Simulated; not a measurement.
# GaH₃+ (doublet): one geometry, many settings at distance Ga1–H3 = 2.118 Å, part 2 of 2

Gaussian basis; the settings change from run to run. The steps go on from the part before.

### Step 9. BCCD(T)/def2-SVP

in.yaml

```yaml
crystal:
  periodic: [false, false, false]
  atoms:
    - {symbol: Ga, position_ang: [0.000000, 0.024686, 0.008093]}
    - {symbol: H, position_ang: [0.000000, -2.047905, 0.008093]}
    - {symbol: H, position_ang: [0.000000, 0.193492, -2.103169]}
    - {symbol: H, position_ang: [0.000000, 0.146791, 1.535263]}
basis:
  gaussian: {orbitals: def2-SVP}
total_charge: 1
magnetization: {spin_polarized: false, initial_magnetization: 1}
hamiltonian: {xc: {name: PBE0}}
correlation: {method: bccd_t, electrons: outside_noble_gas}
scf: {lower_state_search: light}
```

Run with:

```bash
$ dft run in.yaml --threads 1 --pin off --events-out ev --progress --plain --max-ram 2393MiB
```

What it wrote:

```text
Functional definition: PBE0
  name "PBE0"
  cite "Adamo & Barone, J. Chem. Phys. 110, 6158 (1999) doi:10.1063/1.478522"
  cite "Perdew, Burke & Ernzerhof, Phys. Rev. Lett. 77, 3865 (1996) doi:10.1103/PhysRevLett.77.3865"
  parent pbe
  parameter a = 0.25
  parameter kappa = 0.804
  parameter beta = 0.06672455060314922
  exchange = (1 - a)*pbe_x(kappa = kappa, mu = beta*pi^2/3) + a*exact_x
  correlation = pbe_c(beta = beta)
476 factors; integrals over basis functions are off by at most 1.1e-3 eV
mean field evaluation 1: about -52399.8231 eV, gradient 1.2e1 eV
mean field evaluation 2: about -52399.8367 eV, gradient 1.2e1 eV
mean field evaluation 4: about -52400.4576 eV, gradient 1.9e0 eV
mean field evaluation 8: about -52400.5469 eV, gradient 8.0e-1 eV
mean field evaluation 16: about -52400.5537 eV, gradient 6.1e-4 eV
mean field -52400.55373631 eV, -1925.6848314384 hartree, gradient 1.9e-6 eV, S^2 0.750000; 0 other end points of the search recorded, 0 dependent functions left out
mean field evaluation 32: about -52363.3181 eV, gradient 2.2e-1 eV
14 core orbitals not correlated: weight in the atoms' cores, before any rotation towards them, 0.997 or more for the frozen orbitals, at most 0.001 for the correlated occupied ones
reference -52362.73391356 eV, -1924.2949785874 hartree; 3, 2 occupied and 30, 31 virtual orbitals, 476 factors
second order -1.71616340 eV of doubles, -0.20145296 eV of singles
cycle   1  -2.26303931 eV  change   -3.5e-1 eV  update   6.1e-2
cycle   2  -2.45537401 eV  change   -1.9e-1 eV  update   2.9e-2
cycle   3  -2.47402525 eV  change   -1.9e-2 eV  update   1.0e-2
cycle   4  -2.48019908 eV  change   -6.2e-3 eV  update   5.8e-3
cycle   5  -2.48284966 eV  change   -2.7e-3 eV  update   3.5e-3
cycle   6  -2.48366683 eV  change   -8.2e-4 eV  update   2.2e-3
cycle   7  -2.48394817 eV  change   -2.8e-4 eV  update   1.4e-3
cycle   8  -2.48417752 eV  change   -2.3e-4 eV  update   8.0e-4
cycle   9  -2.48375794 eV  change    4.2e-4 eV  update   3.0e-4
cycle  10  -2.48379174 eV  change   -3.4e-5 eV  update   1.3e-4
cycle  11  -2.48380496 eV  change   -1.3e-5 eV  update   6.9e-5
cycle  12  -2.48379640 eV  change    8.6e-6 eV  update   2.9e-5
cycle  13  -2.48377862 eV  change    1.8e-5 eV  update   1.4e-5
cycle  14  -2.48377863 eV  change   -9.8e-9 eV  update   8.0e-6
cycle  15  -2.48378135 eV  change   -2.7e-6 eV  update   5.2e-6
perturbative correction -0.04379756 eV, -0.0016095305 hartree
Total energy: -52365.26149246 eV, -1924.3878653989 hartree
```

Wall time 2.6 s (1 thread of Arm Neoverse V1, shared host).

From the report: correlation -2.5276 eV; largest double amplitude 0.16.

### Step 10. CCSD(T)/cc-pVDZ

in.yaml, as its differences from that of step 9:

```diff
@@ -8,3 +8,3 @@
 basis:
-  gaussian: {orbitals: def2-SVP}
+  gaussian: {orbitals: cc-pVDZ}
 total_charge: 1
@@ -12,3 +12,4 @@
 hamiltonian: {xc: {name: PBE0}}
-correlation: {method: bccd_t, electrons: outside_noble_gas}
-scf: {lower_state_search: light}
+correlation: {method: ccsd_t, electrons: valence}
+accuracy: high
+scf: {lower_state_search: full}
```

Launched as before.

What it wrote:

```text
Functional definition: PBE0
  name "PBE0"
  cite "Adamo & Barone, J. Chem. Phys. 110, 6158 (1999) doi:10.1063/1.478522"
  cite "Perdew, Burke & Ernzerhof, Phys. Rev. Lett. 77, 3865 (1996) doi:10.1103/PhysRevLett.77.3865"
  parent pbe
  parameter a = 0.25
  parameter kappa = 0.804
  parameter beta = 0.06672455060314922
  exchange = (1 - a)*pbe_x(kappa = kappa, mu = beta*pi^2/3) + a*exact_x
  correlation = pbe_c(beta = beta)
870 factors; integrals over basis functions are off by at most 4.7e-9 eV
mean field evaluation 1: about -52405.7504 eV, gradient 9.0e0 eV
mean field evaluation 2: about -52405.7662 eV, gradient 8.9e0 eV
mean field evaluation 4: about -52406.3090 eV, gradient 2.3e0 eV
mean field evaluation 8: about -52406.4218 eV, gradient 5.3e-1 eV
mean field evaluation 16: about -52406.4244 eV, gradient 6.8e-4 eV
mean field evaluation 32: about -52398.0784 eV, gradient 2.5e1 eV
mean field evaluation 64: about -52406.3670 eV, gradient 1.9e0 eV
mean field evaluation 96: about -52406.4241 eV, gradient 8.5e-2 eV
mean field -52406.42437635 eV, -1925.9005734806 hartree, gradient 1.5e-8 eV, S^2 0.750000; 3 other end points of the search recorded, 0 dependent functions left out
mean field evaluation 128: about -52369.2198 eV, gradient 1.3e-2 eV
9 core orbitals not correlated: weight in the atoms' cores, before any rotation towards them, 1.000 or more for the frozen orbitals, at most 0.000 for the correlated occupied ones
reference -52368.65236362 eV, -1924.5124776157 hartree; 8, 7 occupied and 25, 26 virtual orbitals, 870 factors
second order -2.29367016 eV of doubles, -0.32639732 eV of singles
cycle   1  -2.84699057 eV  change   -2.3e-1 eV  update   6.9e-2
cycle   2  -3.05247411 eV  change   -2.1e-1 eV  update   3.0e-2
cycle   3  -3.09702741 eV  change   -4.5e-2 eV  update   1.4e-2
cycle   4  -3.10309118 eV  change   -6.1e-3 eV  update   5.9e-3
cycle   5  -3.10435798 eV  change   -1.3e-3 eV  update   3.1e-3
cycle   6  -3.10472429 eV  change   -3.7e-4 eV  update   2.0e-3
cycle   7  -3.10532348 eV  change   -6.0e-4 eV  update   1.2e-3
cycle   8  -3.10570033 eV  change   -3.8e-4 eV  update   6.8e-4
cycle   9  -3.10551314 eV  change    1.9e-4 eV  update   2.8e-4
cycle  10  -3.10554179 eV  change   -2.9e-5 eV  update   1.4e-4
cycle  11  -3.10556770 eV  change   -2.6e-5 eV  update   7.9e-5
cycle  12  -3.10559173 eV  change   -2.4e-5 eV  update   3.7e-5
cycle  13  -3.10555971 eV  change    3.2e-5 eV  update   1.9e-5
cycle  14  -3.10556216 eV  change   -2.4e-6 eV  update   9.3e-6
cycle  15  -3.10556189 eV  change    2.7e-7 eV  update   4.7e-6
cycle  16  -3.10556459 eV  change   -2.7e-6 eV  update   1.8e-6
cycle  17  -3.10556506 eV  change   -4.7e-7 eV  update   7.3e-7
cycle  18  -3.10556469 eV  change    3.7e-7 eV  update   3.9e-7
cycle  19  -3.10556450 eV  change    1.9e-7 eV  update   2.4e-7
cycle  20  -3.10556451 eV  change   -1.3e-8 eV  update   1.5e-7
cycle  21  -3.10556441 eV  change    1.0e-7 eV  update   8.0e-8
cycle  22  -3.10556441 eV  change   8.2e-11 eV  update   4.8e-8
cycle  23  -3.10556439 eV  change    1.3e-8 eV  update   3.3e-8
cycle  24  -3.10556439 eV  change    6.6e-9 eV  update   2.4e-8
cycle  25  -3.10556417 eV  change    2.1e-7 eV  update   7.9e-8
cycle  26  -3.10556414 eV  change    3.5e-8 eV  update   2.8e-8
cycle  27  -3.10556410 eV  change    3.3e-8 eV  update   1.3e-8
cycle  28  -3.10556410 eV  change    5.8e-9 eV  update   6.3e-9
cycle  29  -3.10556409 eV  change    5.3e-9 eV  update   3.3e-9
cycle  30  -3.10556409 eV  change   1.0e-10 eV  update   1.3e-9
perturbative correction -0.09294671 eV, -0.0034157285 hartree
Total energy: -52371.85087442 eV, -1924.6300207195 hartree
```

Run time: 15 s. Hardware: 1 thread of Arm Neoverse V1, shared host.

From the report: correlation -3.1985 eV; T1 0.019; largest double amplitude 0.15. The orbitals are Kohn-Sham ones, so correlation energy and T1 don't compare with those on Hartree-Fock orbitals.

### Step 11. The runs in one table

 † marks a result that the program doubts.

| level | correlated | functions | energy (eV) | time |
| --- | --- | --- | --- | --- |
| CCSD on ROHF/cc-pVDZ | outside noble gas | 42 | -52371.2921 | 2.2 s |
| MP2 on UHF/def2-TZVP (beside a point charge) | outside noble gas | 66 | -52375.1503 | 1.5 s |
| MP2 on UHF/def2-SVP | all | 47 | -52369.5471 | 1.2 s |
| MRCISD+Q(7,4)/6-31G † | valence | 35 | -52366.6254 | 0.93 s |
| BCCD on ROHF/6-31G | valence | 35 | -52366.6844 | 1.4 s |
| CCSDT(Q) on ROHF/6-31G* (beside a point charge) | outside noble gas | 41 | -52361.3471 | 3.3 s |
| NEVPT2(1,2)/STO-3G † | outside noble gas | 21 | -51765.6130 | 1.3 s |
| BCCD(T)/def2-SVP (on PBE0 orbitals) | outside noble gas | 47 | -52365.2615 | 2.6 s |
| CCSD(T)/cc-pVDZ (on PBE0 orbitals) | valence | 42 | -52371.8509 | 15 s |

### Step 12. Outcome

The summary covers parts 1 to 2.

| quantity | value |
| --- | --- |
| runs | 9 |
| quickest | MRCISD+Q(7,4)/6-31G †, 0.93 s |
| slowest | CCSD(T)/cc-pVDZ (on PBE0 orbitals), 15 s |

**Reading.** Total energies in different bases, with other cores or another treatment of relativity can't be set against each other. CCSD(T)/cc-pVDZ (on PBE0 orbitals) took 16 times as long as MRCISD+Q(7,4)/6-31G †; the jobs differ in more than the method.
